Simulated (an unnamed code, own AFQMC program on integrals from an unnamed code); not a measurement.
# SiGeH₃ (doublet): quantum Monte Carlo beside coupled cluster at distance Si1–Ge2 = 5.062 Å, cc-pVDZ, part 2 of 2

unnamed code, Gaussian basis, and an in-house AFQMC program on its integrals; all values are calculated; cc-pVDZ, frozen cores. The steps go on from the part before.

## Step 10: Phaseless AFQMC, single-determinant trial on ROHF

It reads the integrals that the CCSD(T) run on this determinant wrote.

Command:

```console
afqmc ham --method phaseless --trial hf --walkers 120 --populations 1 --least-time 40 --time-step 0.005 --steps-per-block 20 --equilibration-blocks 160 --max-blocks 600 --target-error 0.0024000000000000002 --factor-cut 1e-05 --start spin_pure --seed 1305 --taylor-order 6
```

The program printed:

```text
orbitals 41  electrons 6 5  factors 289 of 645
reference energy -2365.87429232 Eh
CCSD correlation -0.20166364 Eh in 15 cycles, weight of the determinant in the CISD state 0.8522
energy of the start -2365.874324 Eh
 block  time / (1/Eh)  mean weight  energy / Eh
     1     0.100  1.0005  -2365.904139
     2     0.200  1.0008  -2365.927115
     3     0.300  1.0003  -2365.945831
     4     0.400  1.0014  -2365.963108
     5     0.500  1.0014  -2365.972775
     6     0.600  0.9989  -2365.985076
     7     0.700  0.9997  -2365.990340
     8     0.800  1.0003  -2365.999400
     9     0.900  1.0012  -2366.008397
    10     1.000  0.9998  -2366.016380
    18     1.800  0.9996  -2366.047359
    35     3.500  0.9995  -2366.078751
    52     5.200  1.0010  -2366.078722
    69     6.900  1.0004  -2366.074849
    86     8.600  1.0015  -2366.077575
   103    10.300  0.9993  -2366.098816
   120    12.000  1.0009  -2366.096698
   137    13.700  1.0020  -2366.092931
   154    15.400  1.0002  -2366.083240
   171    17.100  0.9992  -2366.101750
   188    18.800  1.0006  -2366.110592
   205    20.500  0.9980  -2366.098987
   222    22.200  1.0007  -2366.080562
   239    23.900  0.9993  -2366.086270
   256    25.600  0.9986  -2366.085391
   273    27.300  0.9997  -2366.080290
   290    29.000  0.9996  -2366.070319
   307    30.700  0.9999  -2366.072292
   324    32.400  0.9994  -2366.061186
   341    34.100  1.0009  -2366.076602
   358    35.800  1.0008  -2366.075541
   375    37.500  1.0013  -2366.072565
   392    39.200  0.9995  -2366.103463
   409    40.900  0.9999  -2366.094179
   426    42.600  0.9994  -2366.076691
   443    44.300  1.0006  -2366.097269
   460    46.000  0.9997  -2366.062999
   477    47.700  0.9990  -2366.092048
   494    49.400  0.9991  -2366.089018
   511    51.100  1.0007  -2366.098118
   528    52.800  0.9990  -2366.083722
   545    54.500  0.9997  -2366.088605
   562    56.200  0.9992  -2366.084433
   579    57.900  1.0022  -2366.067306
   596    59.600  0.9997  -2366.069362
   613    61.300  1.0013  -2366.057553
   630    63.000  1.0007  -2366.085320
   647    64.700  0.9993  -2366.082318
   664    66.400  0.9999  -2366.066910
   681    68.100  1.0003  -2366.093477
   698    69.800  1.0002  -2366.066304
blocks merged  error / Eh  count
     1  0.000733  540
     2  0.001010  270
     4  0.001382  135
     8  0.001830  67
    16  0.002362  33
    32  0.002331  16
    64  0.003214  8
energy -2366.080956 +/- 0.002362 Eh
```

Energy -64384.3428 ± 0.0643 eV. Caveats: constraint bias not in the error.

## Step 11: CCSD(T) on UHF

File in.yaml:

```yaml
crystal:
  periodic: [false, false, false]
  atoms:
    - {symbol: Si, position_ang: [0.000000, -0.266863, 1.656443]}
    - {symbol: Ge, position_ang: [0.000000, -0.366782, -3.404570]}
    - {symbol: H, position_ang: [0.000000, 0.900799, 2.585476]}
    - {symbol: H, position_ang: [0.000000, -1.494311, 2.504059]}
    - {symbol: H, position_ang: [0.000000, 1.227155, -3.341408]}
basis:
  gaussian: {orbitals: cc-pVDZ}
magnetization: {spin_polarized: true, initial_magnetization: 1}
correlation: {method: ccsd_t, electrons: outside_noble_gas, hamiltonian_folder: ham}
```

Command:

```console
dft run in.yaml --threads 1 --pin off --events-out ev --progress --plain --max-ram 1382MiB
```

The program printed:

```text
Functional definition: HF
  name "HF"
  cite "Fock, Z. Phys. 61, 126 (1930) doi:10.1007/BF01340294"
  parent pbe
  exchange = exact_x
  correlation = 0
645 factors; integrals over basis functions are off by at most 1.2e-3 eV
mean field evaluation 1: about -64373.6023 eV, gradient 1.1e1 eV
mean field evaluation 2: about -64373.6114 eV, gradient 1.1e1 eV
mean field evaluation 4: about -64376.2934 eV, gradient 3.1e0 eV
mean field evaluation 8: about -64378.6404 eV, gradient 2.7e0 eV
mean field evaluation 16: about -64378.8144 eV, gradient 1.1e-2 eV
mean field evaluation 32: about -64378.8145 eV, gradient 5.7e-5 eV
mean field evaluation 64: about -64378.6609 eV, gradient 1.6e-6 eV
mean field evaluation 96: about -64378.8145 eV, gradient 4.1e-3 eV
mean field evaluation 128: about -64377.8869 eV, gradient 7.2e0 eV
mean field evaluation 160: about -64377.5641 eV, gradient 7.7e0 eV
mean field evaluation 192: about -64378.9510 eV, gradient 2.6e-1 eV
mean field evaluation 224: about -64378.6609 eV, gradient 1.1e-2 eV
mean field evaluation 256: about -64378.9997 eV, gradient 5.0e-2 eV
mean field evaluation 288: about -64377.3736 eV, gradient 8.6e0 eV
mean field evaluation 320: about -64376.4365 eV, gradient 1.4e0 eV
mean field evaluation 352: about -64378.9564 eV, gradient 9.6e-2 eV
mean field evaluation 384: about -64373.0008 eV, gradient 7.8e0 eV
mean field evaluation 416: about -64378.6348 eV, gradient 2.0e-3 eV
mean field evaluation 448: about -64378.6606 eV, gradient 5.2e-2 eV
mean field evaluation 480: about -64378.9999 eV, gradient 2.1e-3 eV
mean field evaluation 512: about -64377.4344 eV, gradient 3.8e-1 eV
mean field evaluation 544: about -64378.9997 eV, gradient 1.5e-2 eV
mean field evaluation 576: about -64378.9998 eV, gradient 2.7e-3 eV
mean field evaluation 608: about -64376.6678 eV, gradient 2.3e-2 eV
mean field evaluation 640: about -64376.6171 eV, gradient 5.5e-3 eV
mean field evaluation 672: about -64375.9126 eV, gradient 4.9e0 eV
mean field evaluation 704: about -64376.6091 eV, gradient 1.0e0 eV
mean field evaluation 736: about -64376.2994 eV, gradient 2.5e-3 eV
mean field evaluation 768: about -64376.0889 eV, gradient 7.6e0 eV
mean field evaluation 800: about -64374.0748 eV, gradient 9.8e0 eV
mean field evaluation 832: about -64378.7372 eV, gradient 8.1e-4 eV
mean field evaluation 864: about -64377.8399 eV, gradient 3.2e-1 eV
mean field evaluation 896: about -64377.8641 eV, gradient 4.8e-2 eV
mean field evaluation 928: about -64377.4402 eV, gradient 9.2e-3 eV
mean field evaluation 960: about -64376.4518 eV, gradient 5.1e-1 eV
mean field evaluation 992: about -64376.3000 eV, gradient 1.0e-1 eV
mean field evaluation 1024: about -64375.2493 eV, gradient 2.1e-2 eV
mean field evaluation 1056: about -64375.4962 eV, gradient 2.7e-2 eV
mean field evaluation 1088: about -64375.5282 eV, gradient 2.2e-2 eV
mean field evaluation 1120: about -64375.5712 eV, gradient 1.4e-3 eV
mean field evaluation 1152: about -64375.1006 eV, gradient 1.7e-3 eV
mean field evaluation 1184: about -64378.6354 eV, gradient 1.1e0 eV
mean field evaluation 1216: about -64377.8231 eV, gradient 8.8e-1 eV
mean field evaluation 1248: about -64377.8449 eV, gradient 9.8e-1 eV
mean field evaluation 1280: about -64377.4402 eV, gradient 2.8e-3 eV
mean field evaluation 1312: about -64376.3174 eV, gradient 1.5e-1 eV
mean field evaluation 1344: about -64376.4007 eV, gradient 3.0e-2 eV
mean field evaluation 1376: about -64373.8853 eV, gradient 1.2e1 eV
mean field evaluation 1408: about -64378.6348 eV, gradient 8.5e-4 eV
mean field evaluation 1440: about -64377.8422 eV, gradient 1.1e-3 eV
mean field evaluation 1472: about -64377.4063 eV, gradient 3.7e0 eV
mean field evaluation 1504: about -64376.3170 eV, gradient 1.9e-1 eV
mean field evaluation 1536: about -64376.4005 eV, gradient 5.5e-2 eV
mean field evaluation 1568: about -64376.3536 eV, gradient 1.3e0 eV
mean field evaluation 1600: about -64378.3294 eV, gradient 3.9e0 eV
mean field evaluation 1632: about -64378.8134 eV, gradient 2.1e-1 eV
mean field evaluation 1664: about -64378.9995 eV, gradient 8.7e-2 eV
mean field evaluation 1696: about -64377.0721 eV, gradient 5.9e0 eV
mean field evaluation 1728: about -64377.5356 eV, gradient 3.9e0 eV
mean field evaluation 1760: about -64376.3960 eV, gradient 5.6e-1 eV
mean field evaluation 1792: about -64376.3149 eV, gradient 3.4e-1 eV
mean field evaluation 1824: about -64376.3684 eV, gradient 8.4e-3 eV
mean field evaluation 1856: about -64372.6200 eV, gradient 1.4e1 eV
mean field evaluation 1888: about -64378.8144 eV, gradient 5.2e-3 eV
mean field evaluation 1920: about -64377.8384 eV, gradient 5.0e-4 eV
mean field evaluation 1952: about -64378.2969 eV, gradient 3.9e0 eV
mean field evaluation 1984: about -64377.8422 eV, gradient 2.6e-2 eV
mean field evaluation 2016: about -64378.6348 eV, gradient 7.6e-6 eV
mean field evaluation 2048: about -64375.5469 eV, gradient 6.2e-4 eV
mean field -64378.99987026 eV, -2365.8846075786 hartree, gradient 2.4e-6 eV, S^2 1.287885; 41 other end points of the search recorded, 0 dependent functions left out
determinant -64378.99987026 eV, -2365.8846075786 hartree, with singles and doubles -64384.14485985 eV, -2366.0736824586 hartree
determinant -64378.95646205 eV, -2365.8830123564 hartree, with singles and doubles -64384.08064482 eV, -2366.0713225997 hartree
determinant -64378.73724878 eV, -2365.8749564174 hartree, with singles and doubles -64384.15314593 eV, -2366.0739869666 hartree
determinant -64378.66086112 eV, -2365.8721492226 hartree, with singles and doubles -64383.48697073 eV, -2366.0495054793 hartree
determinant -64378.63475797 eV, -2365.8711899496 hartree, with singles and doubles -64383.45955836 eV, -2366.0484980936 hartree
determinant -64377.86414064 eV, -2365.8428702850 hartree, with singles and doubles -64383.06619235 eV, -2366.0340421591 hartree
determinant -64377.84420566 eV, -2365.8421376881 hartree, with singles and doubles -64383.04160235 eV, -2366.0331384935 hartree
determinant -64377.84223258 eV, -2365.8420651784 hartree, with singles and doubles -64383.04016197 eV, -2366.0330855605 hartree
determinant -64377.83837554 eV, -2365.8419234350 hartree, with singles and doubles -64383.04359039 eV, -2366.0332115523 hartree
determinant -64377.44024068 eV, -2365.8272922488 hartree, with singles and doubles -64381.77189928 eV, -2365.9864777661 hartree
determinant -64376.66779499 eV, -2365.7989053933 hartree, with singles and doubles -64381.55991549 eV, -2365.9786875056 hartree
determinant -64376.62279914 eV, -2365.7972518263 hartree, with singles and doubles -64381.66235273 eV, -2365.9824520047 hartree
determinant -64376.45082855 eV, -2365.7909320236 hartree, with singles and doubles -64381.62128317 eV, -2365.9809427264 hartree
determinant -64376.40281587 eV, -2365.7891675902 hartree, with singles and doubles -64381.69790975 eV, -2365.9837587010 hartree
determinant -64376.40060743 eV, -2365.7890864315 hartree, with singles and doubles -64381.68871425 eV, -2365.9834207729 hartree
determinant -64376.36839321 eV, -2365.7879025806 hartree, with singles and doubles -64380.95254944 eV, -2365.9563672150 hartree
determinant -64376.31828289 eV, -2365.7860610605 hartree, with singles and doubles -64381.03381706 eV, -2365.9593537450 hartree
determinant -64376.29941690 eV, -2365.7853677482 hartree, with singles and doubles -64381.02032272 eV, -2365.9588578370 hartree
determinant -64376.29940463 eV, -2365.7853672972 hartree, with singles and doubles -64381.02029023 eV, -2365.9588566431 hartree
determinant -64375.57121305 eV, -2365.7586067501 hartree, with singles and doubles -64380.54161612 eV, -2365.9412656940 hartree
determinant -64375.54691066 eV, -2365.7577136537 hartree, with singles and doubles -64380.52072956 eV, -2365.9404981271 hartree
determinant -64375.52818463 eV, -2365.7570254849 hartree, with singles and doubles -64380.62980988 eV, -2365.9445067547 hartree
determinant -64375.52296239 eV, -2365.7568335711 hartree, with singles and doubles -64380.63240906 eV, -2365.9446022728 hartree
determinant -64378.99987026 eV, -2365.8846075786 hartree, with singles and doubles -64384.19889841 eV, -2366.0756683393 hartree
determinant -64378.95646205 eV, -2365.8830123564 hartree, with singles and doubles -64384.13839728 eV, -2366.0734449636 hartree
determinant -64378.73724878 eV, -2365.8749564174 hartree, with singles and doubles -64384.15348937 eV, -2366.0739995877 hartree
determinant -64378.81445866 eV, -2365.8777938281 hartree, with singles and doubles -64384.21232473 eV, -2366.0761617472 hartree
19 core orbitals not correlated: weight in the atoms' cores, before any rotation towards them, 1.000 or more for the frozen orbitals, at most 0.000 for the correlated occupied ones
reference -64378.99987026 eV, -2365.8846075786 hartree; 6, 5 occupied and 35, 36 virtual orbitals, 645 factors
second order -3.75858164 eV of doubles, -0.00000000 eV of singles
cycle   1  -5.19902534 eV  change    2.8e-6 eV  update   7.1e-6
cycle   2  -5.19902223 eV  change    3.1e-6 eV  update   6.4e-6
cycle   3  -5.19900999 eV  change    1.2e-5 eV  update   5.9e-6
cycle   4  -5.19900060 eV  change    9.4e-6 eV  update   4.1e-6
cycle   5  -5.19899508 eV  change    5.5e-6 eV  update   3.2e-6
perturbative correction -0.10108655 eV, -0.0037148623 hartree
Total energy: -64384.29995189 eV, -2366.0793819862 hartree
```

Wall time 52 s (1 thread of Arm Neoverse V2, shared host).

From the report: ⟨S²⟩ of the determinant 1.288 (pure doublet: 0.75); correlation -5.3001 eV; T1 0.091; largest double amplitude 0.10. The determinant is far from a pure spin state, so its energy mixes those of several spin states (harmless only where they are near-degenerate, as at dissociation).

This run also writes the integrals to the folder ham.

## Step 12: Phaseless AFQMC, CISD trial on UHF

It reads the integrals that the CCSD(T) run on this determinant wrote.

Command:

```console
afqmc ham --method phaseless --trial cisd --walkers 60 --populations 1 --least-time 40 --time-step 0.005 --steps-per-block 50 --equilibration-blocks 40 --max-blocks 300 --target-error 0.0008 --factor-cut 1e-05 --start spin_pure --seed 5945 --release-times 0.24,0.51,0.99,1.62,2.4 --release-step 0.03 --release-every 4 --taylor-order 6
```

The program printed:

```text
orbitals 41  electrons 6 5  factors 289 of 645
reference energy -2365.88460758 Eh
CCSD correlation -0.19105921 Eh in 27 cycles, weight of the determinant in the CISD state 0.7097
energy of the start -2366.040285 Eh
 block  time / (1/Eh)  mean weight  energy / Eh
     1     0.250  1.0000  -2366.050960
     2     0.500  1.0010  -2366.058958
     3     0.750  0.9986  -2366.064003
     4     1.000  1.0024  -2366.072081
     5     1.250  1.0009  -2366.075264
     6     1.500  1.0012  -2366.072904
     7     1.750  1.0018  -2366.073995
     8     2.000  0.9979  -2366.073916
     9     2.250  0.9999  -2366.076876
    10     2.500  1.0000  -2366.077438
    11     2.750  0.9987  -2366.080258
    16     4.000  0.9990  -2366.082555
    21     5.250  0.9988  -2366.078255
    26     6.500  1.0009  -2366.084724
    31     7.750  1.0016  -2366.084100
    36     9.000  1.0007  -2366.082147
    41    10.250  1.0006  -2366.084499
    46    11.500  1.0018  -2366.079093
    51    12.750  1.0006  -2366.076154
    56    14.000  0.9990  -2366.075041
    61    15.250  1.0005  -2366.081877
    66    16.500  1.0008  -2366.078969
    71    17.750  0.9986  -2366.077141
    76    19.000  0.9997  -2366.077012
    81    20.250  1.0017  -2366.073111
    86    21.500  1.0031  -2366.077275
    91    22.750  0.9997  -2366.084835
    96    24.000  0.9984  -2366.082711
   101    25.250  1.0017  -2366.081943
   106    26.500  0.9998  -2366.083197
   111    27.750  0.9997  -2366.086542
   116    29.000  1.0029  -2366.074530
   121    30.250  1.0000  -2366.090440
   126    31.500  1.0008  -2366.076541
   131    32.750  0.9992  -2366.076187
   136    34.000  1.0019  -2366.069810
   141    35.250  0.9989  -2366.076927
   146    36.500  0.9989  -2366.076256
   151    37.750  0.9969  -2366.081842
   156    39.000  1.0018  -2366.078007
   161    40.250  0.9992  -2366.075449
   166    41.500  0.9986  -2366.080829
   171    42.750  1.0013  -2366.079613
   176    44.000  1.0005  -2366.081895
   181    45.250  1.0002  -2366.078139
   186    46.500  1.0005  -2366.080325
   191    47.750  0.9995  -2366.080333
   196    49.000  1.0002  -2366.079722
blocks merged  error / Eh  count
     1  0.000304  160
     2  0.000395  80
     4  0.000483  40
     8  0.000561  20
    16  0.000596  10
released: time / (1/Eh)  energy / Eh  error  mean overlap
  0.24  -2366.079924  0.000678  1.0028
  0.51  -2366.079767  0.000613  1.0172
  0.99  -2366.080809  0.000683  1.0075
  1.62  -2366.080491  0.001033  1.0025
  2.40  -2366.081704  0.001187  0.9689
energy -2366.080060 +/- 0.000561 Eh
```

Energy -64384.3184 ± 0.0153 eV. Caveats: constraint bias not in the error.

## Step 13: All levels side by side

On the ROHF determinant, counted from CCSD(T) (a yardstick, not exact):

```tsv
level	energy (eV)	from CCSD(T) (kcal/mol)	statistical error (kcal/mol)
HF	-64378.7192	+128.89	
MP2	-64382.8569	+33.47	
CCSD	-64384.2067	+2.34	
CCSD(T)	-64384.3084	0.00	
Phaseless AFQMC, CISD trial, step 0.005, 60 walkers	-64384.3253	-0.39	0.25
Phaseless AFQMC, single-determinant trial, step 0.005, 120 walkers	-64384.3428	-0.79	1.48
```

On the UHF determinant, counted from CCSD(T) (a yardstick, not exact):

```tsv
level	energy (eV)	from CCSD(T) (kcal/mol)	statistical error (kcal/mol)
HF	-64378.9999	+122.22	
MP2	-64382.7585	+35.55	
CCSD	-64384.1989	+2.33	
CCSD(T)	-64384.3000	0.00	
Phaseless AFQMC, CISD trial, step 0.005, 60 walkers	-64384.3184	-0.43	0.35
```

The functionals' totals stand on their own zeros and serve differences with other points: PBE -64426.247 eV; r2SCAN -64437.849 eV; PBE0 -64428.566 eV; B3LYP -64441.261 eV; wB97M-V -64435.308 eV; B2PLYP -64424.304 eV.

## Step 14: Outcome

This closing draws on all 2 parts.

```
                                                      quantity                  value
              Phaseless AFQMC, CISD trial on ROHF from CCSD(T)  -0.39 ± 0.25 kcal/mol
Phaseless AFQMC, single-determinant trial on ROHF from CCSD(T)  -0.79 ± 1.48 kcal/mol
               Phaseless AFQMC, CISD trial on UHF from CCSD(T)  -0.43 ± 0.35 kcal/mol
```

On ROHF the phaseless walk with the CISD trial lies -0.39 kcal/mol from CCSD(T), within three error bars. On UHF the phaseless walk with the CISD trial lies -0.43 kcal/mol from CCSD(T), within three error bars. Error bars are statistical and leave out the constraint, the time step and what remains of the start.
